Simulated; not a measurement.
**K: a line through a two-coordinate scan**

How does the energy of K (P6_3/mmc, No. 194; 2 atoms in the cell) vary with amplitude of mode 5 (32 cm⁻¹), at amplitude of mode 4 (32 cm⁻¹) = −0.467 Å?

Method: DFT PBEsol, scalar-relativistic, plane waves, PAW.

### 1 The starting structure

It takes space group P6_3/mmc (No. 194, hexagonal). Conventional cell: a = 4.650 Å, b = 4.650 Å, c = 7.604 Å, α = 90.00°, β = 90.00°, γ = 120.00°.

As a file:

```xyz
2
Lattice="4.6498 0.0000 0.0000 -2.3249 4.0268 0.0000 0.0000 0.0000 7.6044" Properties=species:S:1:pos:R:3 pbc="T T T"
K     0.0000    2.6846    1.9011
K     2.3249    1.3423    5.7033
```

It goes back to an entry of the Materials Project, which need not be the stable form.

It is the result of an earlier relaxation at this level (volume 71.19 Å³/atom; gap on the mesh: none (metal)).

### 2 The scan

The energy is mapped over two normal modes frozen in (zone-centre modes of the cell shown).

The axes are (1) amplitude of mode 4 (32 cm⁻¹), largest displacement: 7 values from −0.700 Å; (2) amplitude of mode 5 (32 cm⁻¹), largest displacement: 7 values from −0.700 Å.

Nothing else is relaxed (the cell and all other modes fixed). Energies count from the relaxed high-symmetry cell. Points are written as (first, second).

The modes come from a phonon run on the reference cell, made beforehand.

The patterns, per unit of each coordinate (Å):

```tsv
atom	x1	y1	z1	x2	y2	z2
K1	1.000	0.000	0.000	0.000	1.000	0.000
K2	-1.000	0.000	0.000	0.000	-1.000	0.000
```

### 3 Grid point (−0.467 Å, −0.700 Å)

Input file input.yaml:

```yaml
crystal:
  lattice:
    - [4.6498036974, 0.0, 0.0]
    - [-2.3249018487, 4.0268481246, 0.0]
    - [0.0, 0.0, 7.6044378776]
  atoms:
    - { symbol: K, position: [0.1460468918, 0.4928334407, 0.25] }
    - { symbol: K, position: [0.8539531082, 0.5071665593, 0.75] }
basis:
  ecutwfc: 420
kpoints:
  mp_grid: { grid: [12, 12, 6] }
hamiltonian:
  xc: pbesol
scf:
  occupations: { method: gaussian, width: 0.15 }
output:
  forces: true
  stress: true
  eigenvalues: true
```

Command:

```console
dft run input.yaml --threads 1 --pin off --max-ram 2048MiB --backend cpu --events-out ev --progress --plain --runs-dir out
```

The log of the run, shortened:

```text
Warning: RAYON_NUM_THREADS=1 ignored (pool sized by the plan → 1); use --threads N
[...]
Pseudopotentials: kind: paw
Pseudopotential: K, paw, valence charge 9, recommended cutoff 420 eV (normal), K.paw
Functional definition: PBEsol
[...]
Crystal: 2 atoms, lattice volume = 142.386 Å³
Basis set: ecut = 420 eV, 2779 PW (Γ), exchange–correlation on 64×64×108 points (8 copies of the dense FFT grid, shifted against one another)
Bands: 13, of which v1, the nominal top of the filled ones, is band 9 counted from 1 (8 counted from 0)
Symmetry: 4 space group operations
Space group: P21/m (ITA 11), of the structure as read, at distance tolerance 5.2e-5 Å
k-points: 296 of 864
[...]
SCF iter   1: F=—  HF=-3031.990226 eV  |F-HF|=—  |Δ(HF+E_count)|=         —  Δρ=1.21e-3  dr2=1.08e-3  ethr=1.77e-3  ⟨swp⟩=6.0  Hψ=24440  notcnv=0
[...]
SCF iter   6: F=-3031.989147 eV  HF=-3031.989147 eV  |F-HF|=2.40e-9  |Δ(HF+E_count)|=   7.22e-8  Δρ=2.06e-6  dr2=7.41e-9  ethr=5.35e-10  ⟨swp⟩=2.9  Hψ=17423  notcnv=0
[...]
SCF converged after 6 iterations
Free energy (F): -3031.989147 eV
[...]
E sigma→0 (E₀):  -3031.980926 eV
Entropy (-TS):   -0.016442 eV (-8.221 meV/atom)
Fermi energy:    1.844126 eV
[...]
--- Forces (eV/Å), atoms counted from 1 ---
  atom   1  K      0.10724468    -0.00489178     0.00000000
  atom   2  K     -0.10724468     0.00489178     0.00000000
[...]
--- Stress (GPa, compression-positive) ---
        0.022337      -0.011088       0.000000
       -0.011088      -0.349933       0.000000
        0.000000       0.000000       0.505687
  P = ⅓ Tr σ = 0.0594 GPa (0.594 kbar)
--- Band table (eV; the first three rows and the last of 296) ---
  k-point 0: bands = ["-30.1838", "-30.1738", "-13.8193", "-13.6988", "-13.6921", "-13.6894", "-13.6788", "-13.6761", "-0.3516", "2.2123", "2.4094", "5.4263", "6.0211"]
[...]
```

It took 27 s on 1 thread of Arm Neoverse V2, shared host; peak memory 0.69 GiB.

Energy on the map's scale: 77 meV.

### 4 The run at (−0.467 Å, −0.467 Å)

input.yaml: that of step 3 with these lines changed.

```diff
@@ -6,4 +6,4 @@
   atoms:
-    - { symbol: K, position: [0.1460468918, 0.4928334407, 0.25] }
-    - { symbol: K, position: [0.8539531082, 0.5071665593, 0.75] }
+    - { symbol: K, position: [0.1750149572, 0.5507695716, 0.25] }
+    - { symbol: K, position: [0.8249850428, 0.4492304284, 0.75] }
 basis:
@@ -20 +20,5 @@
   eigenvalues: true
+  write_density: true
+  write_potential: true
+  elf: true
+  volumetric_format: npy
```

Command:

```console
dft run input.yaml --threads 1 --pin off --max-ram 2048MiB --backend cpu --events-out ev --progress --plain --runs-dir out
```

The log of the run, shortened:

```text
[...]
SCF converged after 6 iterations
Free energy (F): -3031.995834 eV
[...]
E sigma→0 (E₀):  -3031.987614 eV
Entropy (-TS):   -0.016440 eV (-8.220 meV/atom)
Fermi energy:    1.843296 eV
[...]
--- Forces (eV/Å), atoms counted from 1 ---
  atom   1  K      0.10161846     0.03211573     0.00000000
  atom   2  K     -0.10161846    -0.03211573     0.00000000
[...]
--- Stress (GPa, compression-positive) ---
        0.007567       0.076798       0.000000
        0.076798      -0.306340       0.000000
        0.000000       0.000000       0.460910
  P = ⅓ Tr σ = 0.0540 GPa (0.540 kbar)
--- Band table (eV; the first three rows and the last of 296) ---
  k-point 0: bands = ["-30.1785", "-30.1690", "-13.8096", "-13.6946", "-13.6871", "-13.6845", "-13.6756", "-13.6726", "-0.3524", "2.2077", "2.4086", "5.4841", "6.0078"]
[...]
```

It took 30 s on 1 thread of Arm Neoverse V2, shared host; peak memory 0.68 GiB.

Density in a lattice plane of the grid's cell (edges 4.65 and 7.60 Å, at 0.449 of the third edge), which holds K.

Ten even steps from '0' (0.02 e/Å³) to '9' (4.18 e/Å³):
```
00000000000000
00000000000000
00000000001231
10000000015885
20000000027997
10000000015885
00000000001331
00000000000000
00000000000000
00000000000000
00000000000000
00000000000000
01210000000000
25641000000000
37862000000001
25641000000000
01110000000000
00000000000000
00000000000000
00000000000000
```
Columns run along the first of these edges and rows up along the second, over one cell in 14 and 20 even steps from the bottom left corner. Atoms in the plane (fractional): K at (0.82, 0.75).

ELF in the same plane.

Values, 12 rows by 8 columns:
```
0.06 0.08 0.39 0.44 0.11 0.04 0.20 0.23
0.65 0.05 0.18 0.26 0.04 0.51 0.87 0.87
0.85 0.10 0.12 0.18 0.05 0.78 0.79 0.70
0.67 0.05 0.18 0.26 0.03 0.51 0.87 0.88
0.06 0.08 0.38 0.44 0.11 0.04 0.20 0.24
0.08 0.09 0.15 0.32 0.40 0.21 0.10 0.08
0.08 0.18 0.08 0.04 0.27 0.49 0.27 0.05
0.77 0.87 0.76 0.11 0.08 0.39 0.08 0.11
0.87 0.82 0.87 0.31 0.05 0.32 0.05 0.30
0.75 0.86 0.74 0.12 0.08 0.39 0.08 0.11
0.08 0.18 0.08 0.04 0.27 0.49 0.27 0.05
0.08 0.09 0.14 0.33 0.41 0.21 0.09 0.07
```
Columns run along the first of these edges and rows up along the second, over one cell in 8 and 12 even steps from the bottom left corner. Atoms in the plane (fractional): K at (0.82, 0.75).

Both are smooth fields of the valence electrons: close to the nuclei they are not physical.

That is 70 meV from the zero.

### 5 The run at (−0.467 Å, −0.233 Å)

Input file input.yaml:

```yaml
crystal:
  lattice:
    - [4.6498036974, 0.0, 0.0]
    - [-2.3249018487, 4.0268481246, 0.0]
    - [0.0, 0.0, 7.6044378776]
  atoms:
    - { symbol: K, position: [0.2039954393, 0.6087305358, 0.25] }
    - { symbol: K, position: [0.7960045607, 0.3912694642, 0.75] }
basis:
  ecutwfc: 420
kpoints:
  mp_grid: { grid: [12, 12, 6] }
hamiltonian:
  xc: pbesol
scf:
  occupations: { method: gaussian, width: 0.15 }
output:
  forces: true
  stress: true
  eigenvalues: true
```

Command:

```console
dft run input.yaml --threads 1 --pin off --max-ram 2048MiB --backend cpu --events-out ev --progress --plain --runs-dir out
```

The log of the run, shortened:

```text
[...]
SCF converged after 6 iterations
Free energy (F): -3032.016201 eV
[...]
E sigma→0 (E₀):  -3032.007985 eV
Entropy (-TS):   -0.016431 eV (-8.216 meV/atom)
Fermi energy:    1.840743 eV
[...]
--- Forces (eV/Å), atoms counted from 1 ---
  atom   1  K      0.08217680     0.05065811     0.00000000
  atom   2  K     -0.08217680    -0.05065811     0.00000000
[...]
--- Stress (GPa, compression-positive) ---
       -0.040463       0.151809       0.000000
        0.151809      -0.170110       0.000000
        0.000000       0.000000       0.324907
  P = ⅓ Tr σ = 0.0381 GPa (0.381 kbar)
--- Band table (eV; the first three rows and the last of 296) ---
  k-point 0: bands = ["-30.1621", "-30.1542", "-13.7798", "-13.6824", "-13.6717", "-13.6693", "-13.6644", "-13.6616", "-0.3548", "2.1932", "2.4063", "5.6201", "5.9567"]
[...]
```

Wall time 22 s (1 thread of Arm Neoverse V2, shared host); peak memory 0.69 GiB.

That is 50 meV from the zero.

### 6 Changing settings: mp_grid.shift [0.5, 0.5, 0.5]

input.yaml: that of step 5 with these lines changed.

```diff
@@ -11,3 +11,3 @@
 kpoints:
-  mp_grid: { grid: [12, 12, 6] }
+  mp_grid: { grid: [12, 12, 6], shift: [0.5, 0.5, 0.5] }
 hamiltonian:
@@ -18,3 +18,3 @@
   forces: true
+  eigenvalues: true
   stress: true
-  eigenvalues: true
```

Command:

```console
dft run input.yaml --threads 1 --pin off --max-ram 2048MiB --backend cpu --events-out ev --progress --plain --runs-dir out
```

The log of the run, shortened:

```text
Warning: RAYON_NUM_THREADS=1 ignored (pool sized by the plan → 1); use --threads N
[...]
Pseudopotentials: kind: paw
Pseudopotential: K, paw, valence charge 9, recommended cutoff 420 eV (normal), K.paw
Functional definition: PBEsol
[...]
Crystal: 2 atoms, lattice volume = 142.386 Å³
Basis set: ecut = 420 eV, 2779 PW (Γ), exchange–correlation on 64×64×108 points (8 copies of the dense FFT grid, shifted against one another)
Bands: 13, of which v1, the nominal top of the filled ones, is band 9 counted from 1 (8 counted from 0)
Symmetry: 4 space group operations
Space group: P21/m (ITA 11), of the structure as read, at distance tolerance 5.2e-5 Å
k-points: 216 of 864
[...]
SCF iter   1: F=—  HF=-3032.016801 eV  |F-HF|=—  |Δ(HF+E_count)|=         —  Δρ=1.24e-3  dr2=1.35e-3  ethr=1.77e-3  ⟨swp⟩=6.1  Hψ=17929  notcnv=0
[...]
SCF iter   6: F=-3032.015663 eV  HF=-3032.015663 eV  |F-HF|=5.83e-9  |Δ(HF+E_count)|=   9.30e-9  Δρ=3.20e-6  dr2=2.21e-8  ethr=5.56e-10  ⟨swp⟩=5.8  Hψ=14876  notcnv=0
[...]
SCF converged after 6 iterations
Free energy (F): -3032.015663 eV
[...]
E sigma→0 (E₀):  -3032.007071 eV
Entropy (-TS):   -0.017185 eV (-8.592 meV/atom)
Fermi energy:    1.861173 eV
[...]
--- Forces (eV/Å), atoms counted from 1 ---
  atom   1  K      0.08199040     0.05050925     0.00000000
  atom   2  K     -0.08199040    -0.05050925     0.00000000
[...]
--- Stress (GPa, compression-positive) ---
       -0.031575       0.152961       0.000000
        0.152961      -0.157855       0.000000
        0.000000       0.000000       0.303424
  P = ⅓ Tr σ = 0.0380 GPa (0.380 kbar)
--- Band table (eV; the first three rows and the last of 216) ---
  k-point 0: bands = ["-30.1620", "-30.1544", "-13.7772", "-13.6859", "-13.6741", "-13.6716", "-13.6656", "-13.6628", "-0.2777", "1.9590", "2.7377", "5.5434", "5.7880"]
[...]
```

Run time: 16 s. Hardware: 1 thread of Arm Neoverse V2, shared host; peak memory 0.58 GiB.

```tsv
run	ending	energy change	pressure (GPa)	gap (eV)	force (eV/Å)	cycles	time
step 5	converged	0	0.0	0.00	0.10	6	22 s
variant	converged	+0.3 meV/atom	0.0	0.00	0.10	6	16 s
```

Changing the k-point mesh leaves the energy as it was (+0.3 meV/atom).

### 7 The run at (−0.467 Å, 0.000 Å)

input.yaml: that of step 5 with these lines changed.

```diff
@@ -6,4 +6,4 @@
   atoms:
-    - { symbol: K, position: [0.2039954393, 0.6087305358, 0.25] }
-    - { symbol: K, position: [0.7960045607, 0.3912694642, 0.75] }
+    - { symbol: K, position: [0.2329635048, 0.6666666667, 0.25] }
+    - { symbol: K, position: [0.7670364952, 0.3333333333, 0.75] }
 basis:
```

Command:

```console
dft run input.yaml --threads 1 --pin off --max-ram 2048MiB --backend cpu --events-out ev --progress --plain --runs-dir out
```

The log of the run, shortened:

```text
[...]
SCF converged after 6 iterations
Free energy (F): -3032.038333 eV
[...]
E sigma→0 (E₀):  -3032.030123 eV
Entropy (-TS):   -0.016419 eV (-8.210 meV/atom)
Fermi energy:    1.837913 eV
[...]
--- Forces (eV/Å), atoms counted from 1 ---
  atom   1  K      0.05227988     0.03900582     0.00000000
  atom   2  K     -0.05227988    -0.03900582     0.00000000
[...]
--- Stress (GPa, compression-positive) ---
       -0.103814       0.203864       0.000000
        0.203864      -0.009786       0.000000
        0.000000       0.000000       0.177668
  P = ⅓ Tr σ = 0.0214 GPa (0.214 kbar)
--- Band table (eV; the first three rows and the last of 296) ---
  k-point 0: bands = ["-30.1440", "-30.1377", "-13.7472", "-13.6708", "-13.6547", "-13.6525", "-13.6497", "-13.6491", "-0.3574", "2.1768", "2.4038", "5.6315", "5.8736"]
[...]
```

Run time: 22 s. Hardware: 1 thread of Arm Neoverse V2, shared host; peak memory 0.69 GiB.

On the map this point reads 28 meV.

### 8 The run at (−0.467 Å, 0.233 Å)

input.yaml: that of step 7 with these lines changed.

```diff
@@ -6,4 +6,4 @@
   atoms:
-    - { symbol: K, position: [0.2329635048, 0.6666666667, 0.25] }
-    - { symbol: K, position: [0.7670364952, 0.3333333333, 0.75] }
+    - { symbol: K, position: [0.2619315702, 0.7246027976, 0.25] }
+    - { symbol: K, position: [0.7380684298, 0.2753972024, 0.75] }
 basis:
```

Command:

```console
dft run input.yaml --threads 1 --pin off --max-ram 2048MiB --backend cpu --events-out ev --progress --plain --runs-dir out
```

The log of the run, shortened:

```text
Warning: RAYON_NUM_THREADS=1 ignored (pool sized by the plan → 1); use --threads N
[...]
Pseudopotentials: kind: paw
Pseudopotential: K, paw, valence charge 9, recommended cutoff 420 eV (normal), K.paw
Functional definition: PBEsol
[...]
Crystal: 2 atoms, lattice volume = 142.386 Å³
Basis set: ecut = 420 eV, 2779 PW (Γ), exchange–correlation on 64×64×108 points (8 copies of the dense FFT grid, shifted against one another)
Bands: 13, of which v1, the nominal top of the filled ones, is band 9 counted from 1 (8 counted from 0)
Symmetry: 4 space group operations
Space group: P21/m (ITA 11), of the structure as read, at distance tolerance 5.2e-5 Å
k-points: 296 of 864
[...]
SCF iter   1: F=—  HF=-3032.049345 eV  |F-HF|=—  |Δ(HF+E_count)|=         —  Δρ=1.16e-3  dr2=9.61e-4  ethr=1.77e-3  ⟨swp⟩=6.0  Hψ=24593  notcnv=0
[...]
SCF iter   6: F=-3032.048456 eV  HF=-3032.048456 eV  |F-HF|=5.05e-9  |Δ(HF+E_count)|=   4.94e-8  Δρ=3.12e-6  dr2=1.75e-8  ethr=5.56e-10  ⟨swp⟩=5.9  Hψ=19904  notcnv=0
[...]
SCF converged after 6 iterations
Free energy (F): -3032.048456 eV
[...]
E sigma→0 (E₀):  -3032.040249 eV
Entropy (-TS):   -0.016412 eV (-8.206 meV/atom)
Fermi energy:    1.836565 eV
[...]
--- Forces (eV/Å), atoms counted from 1 ---
  atom   1  K      0.01621178     0.00119266     0.00000000
  atom   2  K     -0.01621178    -0.00119266     0.00000000
[...]
--- Stress (GPa, compression-positive) ---
       -0.160494       0.229181       0.000000
        0.229181       0.092421       0.000000
        0.000000       0.000000       0.110270
  P = ⅓ Tr σ = 0.0141 GPa (0.141 kbar)
--- Band table (eV; the first three rows and the last of 296) ---
  k-point 0: bands = ["-30.1355", "-30.1300", "-13.7320", "-13.6669", "-13.6469", "-13.6446", "-13.6432", "-13.6414", "-0.3587", "2.1686", "2.4027", "5.5810", "5.8145"]
[...]
```

Run time: 22 s. Hardware: 1 thread of Arm Neoverse V2, shared host; peak memory 0.69 GiB.

Energy on the map's scale: 18 meV.

### 9 Grid point (−0.467 Å, 0.467 Å)

input.yaml: that of step 8 with these lines changed.

```diff
@@ -6,4 +6,4 @@
   atoms:
-    - { symbol: K, position: [0.2619315702, 0.7246027976, 0.25] }
-    - { symbol: K, position: [0.7380684298, 0.2753972024, 0.75] }
+    - { symbol: K, position: [0.2909120523, 0.7825637618, 0.25] }
+    - { symbol: K, position: [0.7090879477, 0.2174362382, 0.75] }
 basis:
```

Command:

```console
dft run input.yaml --threads 1 --pin off --max-ram 2048MiB --backend cpu --events-out ev --progress --plain --runs-dir out
```

The log of the run, shortened:

```text
Warning: RAYON_NUM_THREADS=1 ignored (pool sized by the plan → 1); use --threads N
[...]
Pseudopotentials: kind: paw
Pseudopotential: K, paw, valence charge 9, recommended cutoff 420 eV (normal), K.paw
Functional definition: PBEsol
[...]
Crystal: 2 atoms, lattice volume = 142.386 Å³
Basis set: ecut = 420 eV, 2779 PW (Γ), exchange–correlation on 64×64×108 points (8 copies of the dense FFT grid, shifted against one another)
Bands: 13, of which v1, the nominal top of the filled ones, is band 9 counted from 1 (8 counted from 0)
Symmetry: 4 space group operations
Space group: P21/m (ITA 11), of the structure as read, at distance tolerance 5.2e-5 Å
k-points: 296 of 864
[...]
SCF iter   1: F=—  HF=-3032.039096 eV  |F-HF|=—  |Δ(HF+E_count)|=         —  Δρ=1.16e-3  dr2=8.82e-4  ethr=1.77e-3  ⟨swp⟩=6.0  Hψ=24581  notcnv=0
[...]
SCF iter   6: F=-3032.038146 eV  HF=-3032.038146 eV  |F-HF|=3.42e-9  |Δ(HF+E_count)|=   3.80e-8  Δρ=1.98e-6  dr2=7.50e-9  ethr=5.56e-10  ⟨swp⟩=5.7  Hψ=19280  notcnv=0
[...]
SCF converged after 6 iterations
Free energy (F): -3032.038146 eV
[...]
E sigma→0 (E₀):  -3032.029938 eV
Entropy (-TS):   -0.016416 eV (-8.208 meV/atom)
Fermi energy:    1.837889 eV
[...]
--- Forces (eV/Å), atoms counted from 1 ---
  atom   1  K     -0.02173313    -0.04476028     0.00000000
  atom   2  K      0.02173313     0.04476028     0.00000000
[...]
--- Stress (GPa, compression-positive) ---
       -0.194384       0.227348       0.000000
        0.227348       0.082111       0.000000
        0.000000       0.000000       0.178278
  P = ⅓ Tr σ = 0.0220 GPa (0.220 kbar)
--- Band table (eV; the first three rows and the last of 296) ---
  k-point 0: bands = ["-30.1438", "-30.1376", "-13.7468", "-13.6734", "-13.6547", "-13.6522", "-13.6492", "-13.6471", "-0.3575", "2.1756", "2.4039", "5.5329", "5.8354"]
[...]
```

Run time: 22 s. Hardware: 1 thread of Arm Neoverse V2, shared host; peak memory 0.68 GiB.

Energy on the map's scale: 28 meV.

### 10 Point (−0.467 Å, 0.700 Å)

input.yaml: that of step 9 with these lines changed.

```diff
@@ -6,4 +6,4 @@
   atoms:
-    - { symbol: K, position: [0.2909120523, 0.7825637618, 0.25] }
-    - { symbol: K, position: [0.7090879477, 0.2174362382, 0.75] }
+    - { symbol: K, position: [0.3198801177, 0.8404998926, 0.25] }
+    - { symbol: K, position: [0.6801198823, 0.1595001074, 0.75] }
 basis:
```

Command:

```console
dft run input.yaml --threads 1 --pin off --max-ram 2048MiB --backend cpu --events-out ev --progress --plain --runs-dir out
```

The log of the run, shortened:

```text
[...]
SCF converged after 6 iterations
Free energy (F): -3032.009079 eV
[...]
E sigma→0 (E₀):  -3032.000864 eV
Entropy (-TS):   -0.016431 eV (-8.215 meV/atom)
Fermi energy:    1.841614 eV
[...]
--- Forces (eV/Å), atoms counted from 1 ---
  atom   1  K     -0.05732322    -0.07553780     0.00000000
  atom   2  K      0.05732322     0.07553780     0.00000000
[...]
--- Stress (GPa, compression-positive) ---
       -0.201953       0.198479       0.000000
        0.198479      -0.038011       0.000000
        0.000000       0.000000       0.371924
  P = ⅓ Tr σ = 0.0440 GPa (0.440 kbar)
--- Band table (eV; the first three rows and the last of 296) ---
  k-point 0: bands = ["-30.1676", "-30.1592", "-13.7896", "-13.6886", "-13.6770", "-13.6742", "-13.6662", "-13.6654", "-0.3540", "2.1973", "2.4072", "5.4846", "5.9444"]
[...]
```

Wall time 22 s (1 thread of Arm Neoverse V2, shared host); peak memory 0.69 GiB.

Energy on the map's scale: 57 meV.

### 11 Results

| amplitude of mode 5 (32 cm⁻¹), largest displacement (Å) | step | energy (meV) | slope (meV per Å) | pressure (GPa) | largest force on an atom (eV/Å) |
| --- | --- | --- | --- | --- | --- |
| −0.700 | 3 | 77 | 10 | 0.059 | 0.107 |
| −0.467 | 4 | 70 | −64 | 0.054 | 0.107 |
| −0.233 | 5 | 50 | −101 | 0.038 | 0.097 |
| 0.000 | 7 | 28 | −78 | 0.021 | 0.065 |
| 0.233 | 8 | 18 | −2 | 0.014 | 0.016 |
| 0.467 | 9 | 28 | 90 | 0.022 | 0.050 |
| 0.700 | 10 | 57 | 151 | 0.044 | 0.095 |

Energies count from the relaxed high-symmetry cell. Slopes come from the forces (and the stress, where the cell changes), not from differences of energies.

```tsv
run	outcome
step 6, run with mp_grid.shift [0.5, 0.5, 0.5] (against step 5)	+0.3 meV/atom
```

In words: Along the line the energy is lowest at 0.233 Å, 18 meV from the zero. Energies and slopes round the minimum, fitted together, put the minimum at 0.2392 Å, with a curvature of about 390 meV per Å². The highest point computed, at −0.700 Å, lies 59 meV above the lowest. This is one cut through a surface in two coordinates; the map's lowest point lies off it. With the other coordinates free, the energies away from the reference would be the same or lower.
